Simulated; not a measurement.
# BGeH (singlet): trial inputs and their diagnosis at distance B2–H3 = 1.075 Å

3 inputs are run for BGeH (singlet) as typed; the log has to tell whether the result can be used and what must change.

Computed with an electronic-structure code, Gaussian basis. Level: the settings change from run to run.

28 further runs of the same task are left out: 2 for a mislabelled method, 1 for a known fault of the program, 22 that didn't finish, 3 set aside as unsound or not needed.

### Step 1. What is computed

The geometry derives from a PBE0/def2-TZVP stationary point (not a proven minimum). One bond is set to the value named and the two fragments are kept rigid. No spin-orbit coupling is included. The filled d shell of Ge may be among the frozen orbitals whatever the setting's name suggests; the logs give the count.

3 atoms, charge 0, spin multiplicity 1.

Atoms are counted from 1 here; the program's logs count them from 0.

Bond lengths: Ge1–B2 1.963 Å, B2–H3 1.075 Å. Angles: Ge1–B2–H3 180.0°.

As a file:

```
atom   x (Å)   y (Å)    z (Å)
 Ge1  0.0000  0.0000   1.6669
  B2  0.0000  0.0000  -0.2959
  H3  0.0000  0.0000  -1.3709
```

### Step 2. Try 1

File in.yaml:

```yaml
crystal:
  periodic: [false, false, false]
  atoms:
    - {symbol: Ge, position_ang: [0.000000, 0.000000, 1.666873]}
    - {symbol: B, position_ang: [0.000000, 0.000000, -0.295937]}
    - {symbol: H, position_ang: [0.000000, 0.000000, -1.370937]}
basis:
  gaussian: {orbitals: def2-SVP}
correlation: {method: fic_mrcisd_q, electrons: valence, active_space: {window: {electrons: 2, orbitals: 2}, states: [{multiplicity: 1, irrep: 12, weights: [1]}]}}
```

On the command line:

```sh
dft run in.yaml --threads 1 --pin off --events-out ev --progress --plain --max-ram 2393MiB
```

Log:

```text
Functional definition: HF
  name "HF"
  cite "Fock, Z. Phys. 61, 126 (1930) doi:10.1007/BF01340294"
  parent pbe
  exchange = exact_x
  correlation = 0
803 factors; integrals over basis functions are off by at most 1.6e-7 eV
mean field evaluation 1: about -57149.0486 eV, gradient 9.7e0 eV
mean field evaluation 2: about -57149.0615 eV, gradient 9.7e0 eV
mean field evaluation 4: about -57149.6241 eV, gradient 1.6e0 eV
mean field evaluation 8: about -57149.6312 eV, gradient 4.5e-4 eV
mean field evaluation 16: about -57138.7412 eV, gradient 1.9e1 eV
mean field evaluation 32: about -57149.6312 eV, gradient 1.9e-5 eV
mean field -57149.63117002 eV, -2100.2102080867 hartree, gradient 3.9e-6 eV, S^2 0.000000; 5 other end points of the search recorded, 0 dependent functions left out; unrestricted orbitals would lower it
reference -57149.63117002 eV, -2100.2102080867 hartree; 19, 19 occupied and 32, 32 virtual orbitals, 803 factors
Error: the irrep 12 is not accepted for these orbitals, which take A1, B1, B2, A2, or 1 to 4
```

It took 0.96 s on 1 thread of Arm Neoverse V2, shared host.

Diagnosis: The run stopped with an error. The symmetry label isn't in the molecule's group. Cure: name an irrep that the log lists.

### Step 3. Try 2

File in.yaml:

```yaml
crystal:
  periodic: [false, false, false]
  atoms:
    - {symbol: Ge, position_ang: [0.000000, 0.000000, 1.666873]}
    - {symbol: B, position_ang: [0.000000, 0.000000, -0.295937]}
    - {symbol: H, position_ang: [0.000000, 0.000000, -1.370937]}
basis:
  gaussian: {orbitals: def2-SVP}
magnetization: {spin_polarized: false}
correlation: {method: mp2, frozen_orbitals: {Ge: 9}}
scf: {omitted_lower_state_checks: [cluster_reference]}
output: {forces: true}
```

The command is unchanged.

Log:

```text
Functional definition: HF
  name "HF"
  cite "Fock, Z. Phys. 61, 126 (1930) doi:10.1007/BF01340294"
  parent pbe
  exchange = exact_x
  correlation = 0
these checks for a lower state are left out or cut short: cluster_reference
Error: "frozen_orbitals" has no count for B
```

It took 0.03 s on 1 thread of Arm Neoverse V2, shared host.

Diagnosis: The run was refused. The frozen-orbital counts are incomplete or too large. Cure: leave frozen_orbitals out, or give each element a count that its core has.

### Step 4. Try 3

File in.yaml:

```yaml
crystal:
  periodic: [false, false, false]
  atoms:
    - {symbol: Ge, position_ang: [0.000000, 0.000000, 1.666873]}
    - {symbol: B, position_ang: [0.000000, 0.000000, -0.295937]}
    - {symbol: H, position_ang: [0.000000, 0.000000, -1.370937]}
basis:
  gaussian: {orbitals: aug-cc-pVTZ}
magnetization: {spin_polarized: false}
correlation: {method: ccsdtq, electrons: all}
scf: {omitted_lower_state_checks: [cluster_reference]}
```

Launched as before.

Log:

```text
Functional definition: HF
  name "HF"
  cite "Fock, Z. Phys. 61, 126 (1930) doi:10.1007/BF01340294"
  parent pbe
  exchange = exact_x
  correlation = 0
these checks for a lower state are left out or cut short: cluster_reference
1384 factors; integrals over basis functions are off by at most 2.4e-7 eV
mean field evaluation 1: about -57157.8523 eV, gradient 1.2e1 eV
mean field evaluation 2: about -57157.8979 eV, gradient 1.2e1 eV
mean field evaluation 4: about -57158.6943 eV, gradient 1.9e0 eV
mean field evaluation 8: about -57158.7124 eV, gradient 1.2e-1 eV
mean field evaluation 16: about -57157.4888 eV, gradient 1.2e1 eV
mean field -57158.71267771 eV, -2100.5439473389 hartree, gradient 2.1e-6 eV, S^2 0.000000; 2 other end points of the search recorded, 0 dependent functions left out; unrestricted orbitals would lower it
reference -57158.71267771 eV, -2100.5439473389 hartree; 19, 19 occupied and 109, 109 virtual orbitals, 1384 factors
Error: with its amplitudes the run needs 10093.09 GiB of memory by its plan, which may be too low or too high, and 2.33 GiB are given
refused for memory
```

Wall time 4.2 s (1 thread of Arm Neoverse V2, shared host); peak memory 0.27 GiB.

Diagnosis: The run was refused for memory. The method is too large for the memory allowed. Fix: freeze cores, shrink the basis or take a lower level.

### Step 5. How the runs ended

```
try                      level                ended                                                  cause    time
  1     MRCISD+Q(2,2)/def2-SVP  stopped by an error       the symmetry label isn't in the molecule's group  0.96 s
  2        MP2 on RHF/def2-SVP              refused  the frozen-orbital counts are incomplete or too large  0.03 s
  3  CCSDTQ on RHF/aug-cc-pVTZ        out of memory         the method is too large for the memory allowed   4.2 s
```

1 stopped by an error, 1 refused, 1 out of memory.
